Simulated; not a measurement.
**CH4AlClFNSi: one molecule under many settings**

How do the results and run time of CH4AlClFNSi respond when the settings are drawn wide?

Method: the settings change from run to run; program: unnamed code, Gaussian basis.

## (1) The molecule

An earlier PBE0-D4 in a triple-zeta def2 set relaxation fixed the geometry.

SMILES `N=[C](Cl)[Al]([F])[SiH3]`, 10 atoms, charge 0, spin multiplicity 1.

Atoms are counted from 1 here; the program's logs count them from 0.

Bond lengths: N1–C2 1.258 Å, N1–H7 1.022 Å, C2–Cl3 1.759 Å, C2–Al4 1.978 Å, Al4–F5 1.644 Å, Al4–Si6 2.446 Å, Si6–H8 1.490 Å, Si6–H9 1.490 Å, Si6–H10 1.486 Å. Angles: C2–N1–H7 111.1°, N1–C2–Cl3 117.1°, N1–C2–Al4 125.9°, Cl3–C2–Al4 116.9°, C2–Al4–F5 119.3°, C2–Al4–Si6 119.1°, F5–Al4–Si6 121.6°, Al4–Si6–H8 109.9°, Al4–Si6–H9 109.9°, Al4–Si6–H10 111.7°, H8–Si6–H9 107.6°, H8–Si6–H10 108.9°, H9–Si6–H10 108.9°.

Coordinates:

```
N     0.04079   -1.35320   -1.96239
C    -0.04937   -0.09947   -1.91096
Cl   -0.16264    0.75970   -3.44219
Al   -0.07570    0.99630   -0.26411
F    -0.19990    2.63113   -0.38738
Si    0.08111   -0.11657    1.90882
H     0.10188   -1.75674   -1.02555
H     1.35115   -0.89120    1.99042
H    -1.04457   -1.07962    2.06719
H     0.04044    0.85849    3.02906
```

## (2) wB97/cc-pVTZ-DK

Options: coordinates scaled by 1.05, relativity set to scalar, the search for lower states set to full.

in.yaml

```yaml
crystal:
  periodic: [false, false, false]
  atoms:
    - {symbol: N, position_ang: [0.042835, -1.420864, -2.060509]}
    - {symbol: C, position_ang: [-0.051834, -0.104447, -2.006511]}
    - {symbol: Cl, position_ang: [-0.170766, 0.797690, -3.614296]}
    - {symbol: Al, position_ang: [-0.079490, 1.046118, -0.277315]}
    - {symbol: F, position_ang: [-0.209894, 2.762683, -0.406753]}
    - {symbol: Si, position_ang: [0.085168, -0.122402, 2.004257]}
    - {symbol: H, position_ang: [0.106972, -1.844582, -1.076833]}
    - {symbol: H, position_ang: [1.418712, -0.935765, 2.089936]}
    - {symbol: H, position_ang: [-1.096800, -1.133605, 2.170555]}
    - {symbol: H, position_ang: [0.042458, 0.901413, 3.180512]}
basis:
  gaussian: {orbitals: cc-pVTZ-DK}
hamiltonian: {xc: {name: wB97}, pseudopotentials: {relativity: scalar}}
scf: {lower_state_search: full}
output: {forces: true}
```

The run is started by

```console
dft run in.yaml --threads 4 --pin off --events-out ev --progress --plain --max-ram 10444MiB
```

What it wrote:

```text
Functional definition: wB97
  name "wB97"
  cite "Chai & Head-Gordon, J. Chem. Phys. 128, 084106 (2008) doi:10.1063/1.2834918"
  cite "Becke, J. Chem. Phys. 107, 8554 (1997) doi:10.1063/1.475007"
  parameter omega = 0.4/bohr
  parameter cx1 = 1.13116
  parameter cx2 = -2.74915
  parameter cx3 = 12.0900
  parameter cx4 = -5.71642
  parameter css1 = -2.55352
  parameter css2 = 11.8926
  parameter css3 = -26.9452
  parameter css4 = 17.0927
  parameter cos1 = 3.99051
  parameter cos2 = -17.0066
  parameter cos3 = 1.07292
  parameter cos4 = 8.88211
  # The coefficients of nought are those of the uniform gas.
  exchange = spin_sum(e_x_unif_sr(omega)*poly(b97_u_x, 1, cx1, cx2, cx3, cx4)) + exact_x_lr(omega)
  correlation = spin_sum(e_c_pw_same_spin*poly(b97_u_same, 1, css1, css2, css3, css4))
      + integral(e_c_pw_opposite_spin*poly(b97_u_opposite, 1, cos1, cos2, cos3, cos4))
1546 factors; their error is unknown
470 factors; integrals over basis functions are off by at most 4.1e-5 eV
mean field evaluation 1: about -32373.8915 eV, gradient 5.4e1 eV
mean field evaluation 2: about -32371.7107 eV, gradient 7.1e1 eV
mean field evaluation 4: about -32379.7126 eV, gradient 2.2e0 eV
mean field evaluation 8: about -32379.7341 eV, gradient 8.7e-2 eV
mean field evaluation 16: about -32379.6733 eV, gradient 3.2e-4 eV
mean field -32379.67326754 eV, -1189.9310448511 hartree, gradient 1.8e-5 eV, S^2 0.000000; 0 other end points of the search recorded, 0 dependent functions left out
the calculation of the forces begins
reference -32379.67325421 eV, -1189.9310443613 hartree; 35, 35 occupied and 213, 213 virtual orbitals, 1546 factors
Total energy: -32379.67325421 eV, -1189.9310443613 hartree
Relativity: scalar
Atom 0 at     0.042835    -1.420864    -2.060509 Å, force    -0.192138     3.254016     1.303361 eV/Å
Atom 1 at    -0.051834    -0.104447    -2.006511 Å, force     0.181352    -2.562075    -0.168580 eV/Å
Atom 2 at    -0.170766     0.797690    -3.614296 Å, force     0.125354    -1.024346     1.555642 eV/Å
Atom 3 at    -0.079490     1.046118    -0.277315 Å, force    -0.039136     0.484447    -0.244761 eV/Å
Atom 4 at    -0.209894     2.762683    -0.406753 Å, force     0.123041    -1.646304     0.090554 eV/Å
Atom 5 at     0.085168    -0.122402     2.004257 Å, force     0.024902    -0.202600     0.288455 eV/Å
Atom 6 at     0.106972    -1.844582    -1.076833 Å, force    -0.132031     1.032864    -1.617712 eV/Å
Atom 7 at     1.418712    -0.935765     2.089936 Å, force    -1.045927     0.654061    -0.089848 eV/Å
Atom 8 at    -1.096800    -1.133605     2.170555 Å, force     0.923010     0.808710    -0.152554 eV/Å
Atom 9 at     0.042458     0.901413     3.180512 Å, force     0.031573    -0.798772    -0.964557 eV/Å
Dipole moment:     0.036160    -0.171123     0.730292 e Å
```

Run time: 9.5 s. Hardware: 4 threads of Arm Neoverse V1, shared host; peak memory 0.58 GiB.

Largest force 3.511 eV/Å, dipole 3.61 D.

## (3) PBE0/aug-cc-pVTZ

Options: multiplicity 3, D3(BJ) dispersion, the search for lower states set to full.

in.yaml

```yaml
crystal:
  periodic: [false, false, false]
  atoms:
    - {symbol: N, position_ang: [0.040795, -1.353204, -1.962389]}
    - {symbol: C, position_ang: [-0.049366, -0.099473, -1.910963]}
    - {symbol: Cl, position_ang: [-0.162635, 0.759705, -3.442186]}
    - {symbol: Al, position_ang: [-0.075704, 0.996303, -0.264110]}
    - {symbol: F, position_ang: [-0.199899, 2.631127, -0.387384]}
    - {symbol: Si, position_ang: [0.081112, -0.116573, 1.908816]}
    - {symbol: H, position_ang: [0.101878, -1.756744, -1.025555]}
    - {symbol: H, position_ang: [1.351154, -0.891204, 1.990416]}
    - {symbol: H, position_ang: [-1.044571, -1.079624, 2.067195]}
    - {symbol: H, position_ang: [0.040436, 0.858489, 3.029059]}
basis:
  gaussian: {orbitals: aug-cc-pVTZ}
magnetization: {spin_polarized: true, initial_magnetization: 2}
hamiltonian: {xc: {name: PBE0}, dispersion: d3bj}
scf: {lower_state_search: full}
output: {forces: true}
```

The command is unchanged.

What it wrote:

```text
Functional definition: PBE0
  name "PBE0"
  cite "Adamo & Barone, J. Chem. Phys. 110, 6158 (1999) doi:10.1063/1.478522"
  cite "Perdew, Burke & Ernzerhof, Phys. Rev. Lett. 77, 3865 (1996) doi:10.1103/PhysRevLett.77.3865"
  parent pbe
  parameter a = 0.25
  parameter kappa = 0.804
  parameter beta = 0.06672455060314922
  exchange = (1 - a)*pbe_x(kappa = kappa, mu = beta*pi^2/3) + a*exact_x
  correlation = pbe_c(beta = beta)
1954 factors; their error is unknown
mean field evaluation 1: about -32275.7031 eV, gradient 5.9e1 eV
mean field evaluation 2: about -32169.9829 eV, gradient 1.3e2 eV
mean field evaluation 4: about -32288.4979 eV, gradient 2.4e1 eV
mean field evaluation 8: about -32291.4669 eV, gradient 6.6e-1 eV
mean field evaluation 16: about -32291.5460 eV, gradient 2.0e-2 eV
mean field evaluation 32: about -32290.8136 eV, gradient 5.3e0 eV
mean field evaluation 64: about -32279.7148 eV, gradient 3.8e1 eV
mean field evaluation 96: about -32285.8313 eV, gradient 3.4e1 eV
mean field evaluation 128: about -32291.1438 eV, gradient 6.4e0 eV
mean field evaluation 160: about -32290.2706 eV, gradient 4.3e0 eV
mean field evaluation 192: about -32291.5459 eV, gradient 1.6e-1 eV
mean field evaluation 224: about -32291.5460 eV, gradient 2.5e-3 eV
mean field evaluation 256: about -32291.5460 eV, gradient 1.4e-4 eV
mean field -32291.54596970 eV, -1186.6924263906 hartree, gradient 3.5e-5 eV, S^2 2.010906; 13 other end points of the search recorded, 0 dependent functions left out
the calculation of the forces begins
reference -32291.54602915 eV, -1186.6924285753 hartree; 36, 34 occupied and 344, 346 virtual orbitals, 1954 factors
Total energy: -32291.77385661 eV, -1186.7008010799 hartree
Atom 0 at     0.040795    -1.353204    -1.962389 Å, force     0.167746    -1.400770     2.018728 eV/Å
Atom 1 at    -0.049366    -0.099473    -1.910963 Å, force    -0.204668     2.004532    -1.783749 eV/Å
Atom 2 at    -0.162635     0.759705    -3.442186 Å, force    -0.004416     0.341370     0.623312 eV/Å
Atom 3 at    -0.075704     0.996303    -0.264110 Å, force     0.020503    -0.277397     0.056962 eV/Å
Atom 4 at    -0.199899     2.631127    -0.387384 Å, force    -0.038252     0.457624    -0.151046 eV/Å
Atom 5 at     0.081112    -0.116573     1.908816 Å, force     0.002795    -0.077678    -0.132050 eV/Å
Atom 6 at     0.101878    -1.756744    -1.025555 Å, force     0.057824    -1.052445    -0.616273 eV/Å
Atom 7 at     1.351154    -0.891204     1.990416 Å, force     0.034027    -0.031951     0.002098 eV/Å
Atom 8 at    -1.044571    -1.079624     2.067195 Å, force    -0.028778    -0.036968     0.003008 eV/Å
Atom 9 at     0.040436     0.858489     3.029059 Å, force    -0.006781     0.073683    -0.020990 eV/Å
Dipole moment:     0.041313    -0.420700     0.307513 e Å
```

Wall time 2.9 min (4 threads of Arm Neoverse V1, shared host); peak memory 2.7 GiB.

Largest force 2.691 eV/Å, dipole 2.51 D, ⟨S²⟩ 2.011.

## (4) r2SCAN50/def2-TZVPD

Options: the search for lower states set to full.

in.yaml: that of step 3 with these lines changed.

```diff
@@ -14,6 +14,4 @@
 basis:
-  gaussian: {orbitals: aug-cc-pVTZ}
-magnetization: {spin_polarized: true, initial_magnetization: 2}
-hamiltonian: {xc: {name: PBE0}, dispersion: d3bj}
+  gaussian: {orbitals: def2-TZVPD}
+hamiltonian: {xc: {name: r2SCAN50}}
 scf: {lower_state_search: full}
-output: {forces: true}
```

Launched as before.

What it wrote:

```text
Functional definition: r2SCAN50
  name "r2SCAN50"
  cite "Bursch, Neugebauer, Ehlert & Grimme, J. Chem. Phys. 156, 134105 (2022) doi:10.1063/5.0086040"
  cite "Furness, Kaplan, Ning, Perdew & Sun, J. Phys. Chem. Lett. 11, 8208 (2020) doi:10.1021/acs.jpclett.0c02405"
  cite "Furness, Kaplan, Ning, Perdew & Sun, J. Phys. Chem. Lett. 11, 9248 (2020) doi:10.1021/acs.jpclett.0c03077"
  parent r2scan
  parameter a = 0.5
  parameter k0 = 0.174
  parameter k1 = 0.065
  parameter a1 = 4.9479
  exchange = (1 - a)*r2scan_x(k0 = k0, k1 = k1, a1 = a1) + a*exact_x
  correlation = r2scan_c
1796 factors; their error is unknown
mean field evaluation 1: about -32298.3008 eV, gradient 5.4e1 eV
mean field evaluation 2: about -32295.3435 eV, gradient 6.7e1 eV
mean field evaluation 4: about -32303.6394 eV, gradient 4.0e0 eV
mean field evaluation 8: about -32303.6692 eV, gradient 8.4e-2 eV
mean field evaluation 16: about -32303.8006 eV, gradient 5.0e-5 eV
mean field -32303.80060237 eV, -1187.1427758345 hartree, gradient 1.2e-5 eV, S^2 0.000000; 0 other end points of the search recorded, 0 dependent functions left out
reference -32303.80061739 eV, -1187.1427763866 hartree; 35, 35 occupied and 247, 247 virtual orbitals, 1796 factors
Total energy: -32303.80061739 eV, -1187.1427763866 hartree
```

Wall time 9.5 s (4 threads of Arm Neoverse V1, shared host); peak memory 0.79 GiB.

## (5) SVWN5/pcseg-2

Set apart from the defaults: unrestricted orbitals.

in.yaml: that of step 4 with these lines changed.

```diff
@@ -14,4 +14,4 @@
 basis:
-  gaussian: {orbitals: def2-TZVPD}
-hamiltonian: {xc: {name: r2SCAN50}}
-scf: {lower_state_search: full}
+  gaussian: {orbitals: pcseg-2}
+magnetization: {spin_polarized: true, initial_magnetization: 0}
+hamiltonian: {xc: {name: SVWN5}}
```

Launched as before.

What it wrote:

```text
Functional definition: SVWN5
  name "SVWN5"
  cite "Dirac, Proc. Camb. Phil. Soc. 26, 376 (1930) doi:10.1017/S0305004100016108"
  cite "Slater, Phys. Rev. 81, 385 (1951) doi:10.1103/PhysRev.81.385"
  cite "Vosko, Wilk & Nusair, Can. J. Phys. 58, 1200 (1980) doi:10.1139/p80-159"
  exchange = slater_x
  correlation = vwn5_c
1463 factors; their error is unknown
mean field evaluation 1: about -32155.4164 eV, gradient 6.3e1 eV
mean field evaluation 2: about -32026.3262 eV, gradient 1.4e2 eV
mean field evaluation 4: about -32168.5290 eV, gradient 3.1e1 eV
mean field evaluation 8: about -32172.0551 eV, gradient 3.2e-1 eV
mean field evaluation 16: about -32171.9905 eV, gradient 5.0e-3 eV
mean field -32171.99045962 eV, -1182.2988424325 hartree, gradient 5.5e-5 eV, S^2 0.000000; 0 other end points of the search recorded, 0 dependent functions left out
reference -32171.99051647 eV, -1182.2988445220 hartree; 35, 35 occupied and 213, 213 virtual orbitals, 1463 factors
Total energy: -32171.99051647 eV, -1182.2988445220 hartree
```

It took 2.3 s on 4 threads of Arm Neoverse V1, shared host; peak memory 0.38 GiB.

⟨S²⟩ 0.000.

## (6) wB97M-V/def2-TZVPP

in.yaml: that of step 5 with these lines changed.

```diff
@@ -14,4 +14,4 @@
 basis:
-  gaussian: {orbitals: pcseg-2}
-magnetization: {spin_polarized: true, initial_magnetization: 0}
-hamiltonian: {xc: {name: SVWN5}}
+  gaussian: {orbitals: def2-TZVPP}
+hamiltonian: {xc: {name: wB97M-V}}
+output: {forces: true}
```

Same command.

What it wrote:

```text
Functional definition: wB97M-V
  name "wB97M-V"
  cite "Mardirossian & Head-Gordon, J. Chem. Phys. 144, 214110 (2016) doi:10.1063/1.4952647"
  cite "Becke, J. Chem. Phys. 107, 8554 (1997) doi:10.1063/1.475007"
  cite "Vydrov & Van Voorhis, J. Chem. Phys. 133, 244103 (2010) doi:10.1063/1.3521275"
  # Of w^i u^j: cxij and so on, Table III.
  parameter omega = 0.3/bohr
  parameter cx = 0.15
  parameter cx01 = 1.007
  parameter cx10 = 0.259
  parameter css00 = 0.443
  parameter css04 = -1.437
  parameter css10 = -4.535
  parameter css20 = -3.390
  parameter css43 = 4.278
  parameter cos00 = 1.000
  parameter cos10 = 1.358
  parameter cos20 = 2.924
  parameter cos21 = -8.812
  parameter cos60 = -1.390
  parameter cos61 = 9.142
  parameter b = 6.0
  parameter c = 0.01
  gx(w, u) = 1 - cx + cx01*u + cx10*w
  gss(w, u) = css00 + css04*u^4 + css10*w + css20*w^2 + css43*w^4*u^3
  gos(w, u) = cos00 + cos10*w + (cos20 + cos21*u)*w^2 + (cos60 + cos61*u)*w^6
  exchange = spin_sum(e_x_unif_sr(omega)*gx(b97_w, b97_u_x)) + cx*exact_x_sr(omega) + exact_x_lr(omega)
  correlation = spin_sum(e_c_pw_mod_same_spin*gss(b97_w, b97_u_same))
      + integral(e_c_pw_mod_opposite_spin*gos(b97_w_opposite, b97_u_opposite)) + vv10(b, c)
1600 factors; their error is unknown
335 factors; integrals over basis functions are off by at most 2.9e-5 eV
mean field evaluation 1: about -32301.4492 eV, gradient 5.6e1 eV
mean field evaluation 2: about -32299.3235 eV, gradient 7.0e1 eV
mean field evaluation 4: about -32307.4258 eV, gradient 2.7e0 eV
mean field evaluation 8: about -32307.4546 eV, gradient 1.3e-1 eV
mean field evaluation 16: about -32307.4842 eV, gradient 1.1e-4 eV
mean field -32307.48417506 eV, -1187.2781446340 hartree, gradient 4.4e-5 eV, S^2 0.000000; 0 other end points of the search recorded, 0 dependent functions left out
the calculation of the forces begins
reference -32307.48423402 eV, -1187.2781468010 hartree; 35, 35 occupied and 240, 240 virtual orbitals, 1600 factors
Total energy: -32307.48423402 eV, -1187.2781468010 hartree
Atom 0 at     0.040795    -1.353204    -1.962389 Å, force     0.007337    -0.059988     0.007819 eV/Å
Atom 1 at    -0.049366    -0.099473    -1.910963 Å, force     0.004588     0.007938     0.186129 eV/Å
Atom 2 at    -0.162635     0.759705    -3.442186 Å, force    -0.009210     0.052901    -0.135213 eV/Å
Atom 3 at    -0.075704     0.996303    -0.264110 Å, force     0.020942    -0.189308     0.111109 eV/Å
Atom 4 at    -0.199899     2.631127    -0.387384 Å, force    -0.007959     0.086511    -0.020456 eV/Å
Atom 5 at     0.081112    -0.116573     1.908816 Å, force     0.003676    -0.030297     0.059196 eV/Å
Atom 6 at     0.101878    -1.756744    -1.025555 Å, force    -0.006616     0.042432    -0.039422 eV/Å
Atom 7 at     1.351154    -0.891204     1.990416 Å, force    -0.143333     0.089643    -0.013594 eV/Å
Atom 8 at    -1.044571    -1.079624     2.067195 Å, force     0.126433     0.110649    -0.021738 eV/Å
Atom 9 at     0.040436     0.858489     3.029059 Å, force     0.004144    -0.110480    -0.133828 eV/Å
Dipole moment:     0.028054    -0.116391     0.606673 e Å
```

Run time: 15 s. Hardware: 4 threads of Arm Neoverse V1, shared host; peak memory 1.1 GiB.

Largest force 0.221 eV/Å, dipole 2.97 D.

## (7) wB97M-V/6-31G

Options: a grid of angular degree 47, high accuracy, the search for lower states set to light.

in.yaml: that of step 6 with these lines changed.

```diff
@@ -14,4 +14,6 @@
 basis:
-  gaussian: {orbitals: def2-TZVPP}
+  gaussian: {orbitals: 6-31G, final_grid: {core_spheres: 20, valence_spheres: 16, degree: 47}}
 hamiltonian: {xc: {name: wB97M-V}}
+accuracy: high
+scf: {lower_state_search: light}
 output: {forces: true}
```

The command is unchanged.

What it wrote:

```text
Functional definition: wB97M-V
  name "wB97M-V"
  cite "Mardirossian & Head-Gordon, J. Chem. Phys. 144, 214110 (2016) doi:10.1063/1.4952647"
  cite "Becke, J. Chem. Phys. 107, 8554 (1997) doi:10.1063/1.475007"
  cite "Vydrov & Van Voorhis, J. Chem. Phys. 133, 244103 (2010) doi:10.1063/1.3521275"
  # Of w^i u^j: cxij and so on, Table III.
  parameter omega = 0.3/bohr
  parameter cx = 0.15
  parameter cx01 = 1.007
  parameter cx10 = 0.259
  parameter css00 = 0.443
  parameter css04 = -1.437
  parameter css10 = -4.535
  parameter css20 = -3.390
  parameter css43 = 4.278
  parameter cos00 = 1.000
  parameter cos10 = 1.358
  parameter cos20 = 2.924
  parameter cos21 = -8.812
  parameter cos60 = -1.390
  parameter cos61 = 9.142
  parameter b = 6.0
  parameter c = 0.01
  gx(w, u) = 1 - cx + cx01*u + cx10*w
  gss(w, u) = css00 + css04*u^4 + css10*w + css20*w^2 + css43*w^4*u^3
  gos(w, u) = cos00 + cos10*w + (cos20 + cos21*u)*w^2 + (cos60 + cos61*u)*w^6
  exchange = spin_sum(e_x_unif_sr(omega)*gx(b97_w, b97_u_x)) + cx*exact_x_sr(omega) + exact_x_lr(omega)
  correlation = spin_sum(e_c_pw_mod_same_spin*gss(b97_w, b97_u_same))
      + integral(e_c_pw_mod_opposite_spin*gos(b97_w_opposite, b97_u_opposite)) + vv10(b, c)
1812 factors; integrals over basis functions are off by at most 5.6e-9 eV
478 factors; integrals over basis functions are off by at most 2.3e-9 eV
mean field evaluation 1: about -32294.2186 eV, gradient 4.9e1 eV
mean field evaluation 2: about -32292.4295 eV, gradient 6.3e1 eV
mean field evaluation 4: about -32299.3340 eV, gradient 1.7e0 eV
mean field evaluation 8: about -32299.4489 eV, gradient 2.1e-1 eV
mean field evaluation 16: about -32299.4491 eV, gradient 6.3e-5 eV
mean field -32299.44911894 eV, -1186.9828617682 hartree, gradient 4.8e-8 eV, S^2 0.000000; 0 other end points of the search recorded, 0 dependent functions left out
the calculation of the forces begins
reference -32299.44912486 eV, -1186.9828619858 hartree; 35, 35 occupied and 39, 39 virtual orbitals, 1812 factors
Total energy: -32299.44912486 eV, -1186.9828619858 hartree
Atom 0 at     0.040795    -1.353204    -1.962389 Å, force     0.071969    -0.940786     0.005712 eV/Å
Atom 1 at    -0.049366    -0.099473    -1.910963 Å, force     0.002540     0.440162     1.097146 eV/Å
Atom 2 at    -0.162635     0.759705    -3.442186 Å, force    -0.111201     0.865336    -1.427048 eV/Å
Atom 3 at    -0.075704     0.996303    -0.264110 Å, force     0.158003    -1.904584     0.450482 eV/Å
Atom 4 at    -0.199899     2.631127    -0.387384 Å, force    -0.158050     2.039161    -0.220542 eV/Å
Atom 5 at     0.081112    -0.116573     1.908816 Å, force    -0.015750     0.092820    -0.245408 eV/Å
Atom 6 at     0.101878    -1.756744    -1.025555 Å, force     0.042459    -0.510112     0.215290 eV/Å
Atom 7 at     1.351154    -0.891204     1.990416 Å, force     0.137938    -0.085028     0.007193 eV/Å
Atom 8 at    -1.044571    -1.079624     2.067195 Å, force    -0.122314    -0.105535     0.015925 eV/Å
Atom 9 at     0.040436     0.858489     3.029059 Å, force    -0.005592     0.108565     0.101249 eV/Å
Dipole moment:     0.042539    -0.247687     0.750857 e Å
```

Run time: 34 s. Hardware: 4 threads of Arm Neoverse V1, shared host; peak memory 0.38 GiB.

Largest force 2.057 eV/Å, dipole 3.80 D.

## (8) PBE0-DH/aug-pcseg-2

This run has relativity set to none, the search for lower states set to light.

in.yaml: that of step 7 with these lines changed.

```diff
@@ -14,5 +14,4 @@
 basis:
-  gaussian: {orbitals: 6-31G, final_grid: {core_spheres: 20, valence_spheres: 16, degree: 47}}
-hamiltonian: {xc: {name: wB97M-V}}
-accuracy: high
+  gaussian: {orbitals: aug-pcseg-2}
+hamiltonian: {xc: {name: PBE0-DH}, pseudopotentials: {relativity: none}}
 scf: {lower_state_search: light}
```

Launched as before.

What it wrote:

```text
Functional definition: PBE0-DH
  name "PBE0-DH"
  cite "Brémond & Adamo, J. Chem. Phys. 135, 024106 (2011) doi:10.1063/1.3604569"
  cite "Perdew, Burke & Ernzerhof, Phys. Rev. Lett. 77, 3865 (1996) doi:10.1103/PhysRevLett.77.3865"
  parameter a = 1/2
  parameter c = 1/8
  exchange = (1 - a)*pbe_x + a*exact_x
  correlation = (1 - c)*pbe_c + c*(mp2_os + mp2_ss)
2403 factors; integrals over basis functions are off by at most 1.0e-3 eV
mean field evaluation 1: about -32282.5914 eV, gradient 5.7e1 eV
mean field evaluation 2: about -32282.7022 eV, gradient 5.7e1 eV
mean field evaluation 4: about -32288.7253 eV, gradient 7.4e0 eV
mean field evaluation 8: about -32288.8664 eV, gradient 7.3e-1 eV
mean field evaluation 16: about -32288.8681 eV, gradient 4.2e-4 eV
mean field -32288.86806921 eV, -1186.5940153627 hartree, gradient 2.3e-6 eV, S^2 0.000000; 0 other end points of the search recorded, 0 dependent functions left out
18 core orbitals not correlated: weight in the atoms' cores, before any rotation towards them, 1.000 or more for the frozen orbitals, at most 0.000 for the correlated occupied ones
reference -32288.86810885 eV, -1186.5940168194 hartree; 17, 17 occupied and 345, 345 virtual orbitals, 2403 factors
second order -33.04915392 eV of doubles, -0.00000000 eV of singles
the calculation of the forces begins
Total energy: -32292.99925309 eV, -1186.7458335700 hartree
Atom 0 at     0.040795    -1.353204    -1.962389 Å, force     0.004684     0.051558     0.171648 eV/Å
Atom 1 at    -0.049366    -0.099473    -1.910963 Å, force     0.000267    -0.026614    -0.021332 eV/Å
Atom 2 at    -0.162635     0.759705    -3.442186 Å, force     0.008681    -0.085815     0.099864 eV/Å
Atom 3 at    -0.075704     0.996303    -0.264110 Å, force    -0.012268     0.195198    -0.037170 eV/Å
Atom 4 at    -0.199899     2.631127    -0.387384 Å, force     0.017595    -0.250494     0.004350 eV/Å
Atom 5 at     0.081112    -0.116573     1.908816 Å, force     0.007560    -0.061196     0.108450 eV/Å
Atom 6 at     0.101878    -1.756744    -1.025555 Å, force    -0.017449     0.109564    -0.215211 eV/Å
Atom 7 at     1.351154    -0.891204     1.990416 Å, force    -0.092380     0.060259    -0.008937 eV/Å
Atom 8 at    -1.044571    -1.079624     2.067195 Å, force     0.081176     0.073731    -0.013934 eV/Å
Atom 9 at     0.040436     0.858489     3.029059 Å, force     0.002133    -0.066190    -0.087728 eV/Å
Dipole moment:     0.030646    -0.141065     0.629734 e Å
```

Wall time 55 s (4 threads of Arm Neoverse V1, shared host); peak memory 2.1 GiB.

Largest force 0.251 eV/Å, dipole 3.10 D.

(Continued in part 2 of 2.)
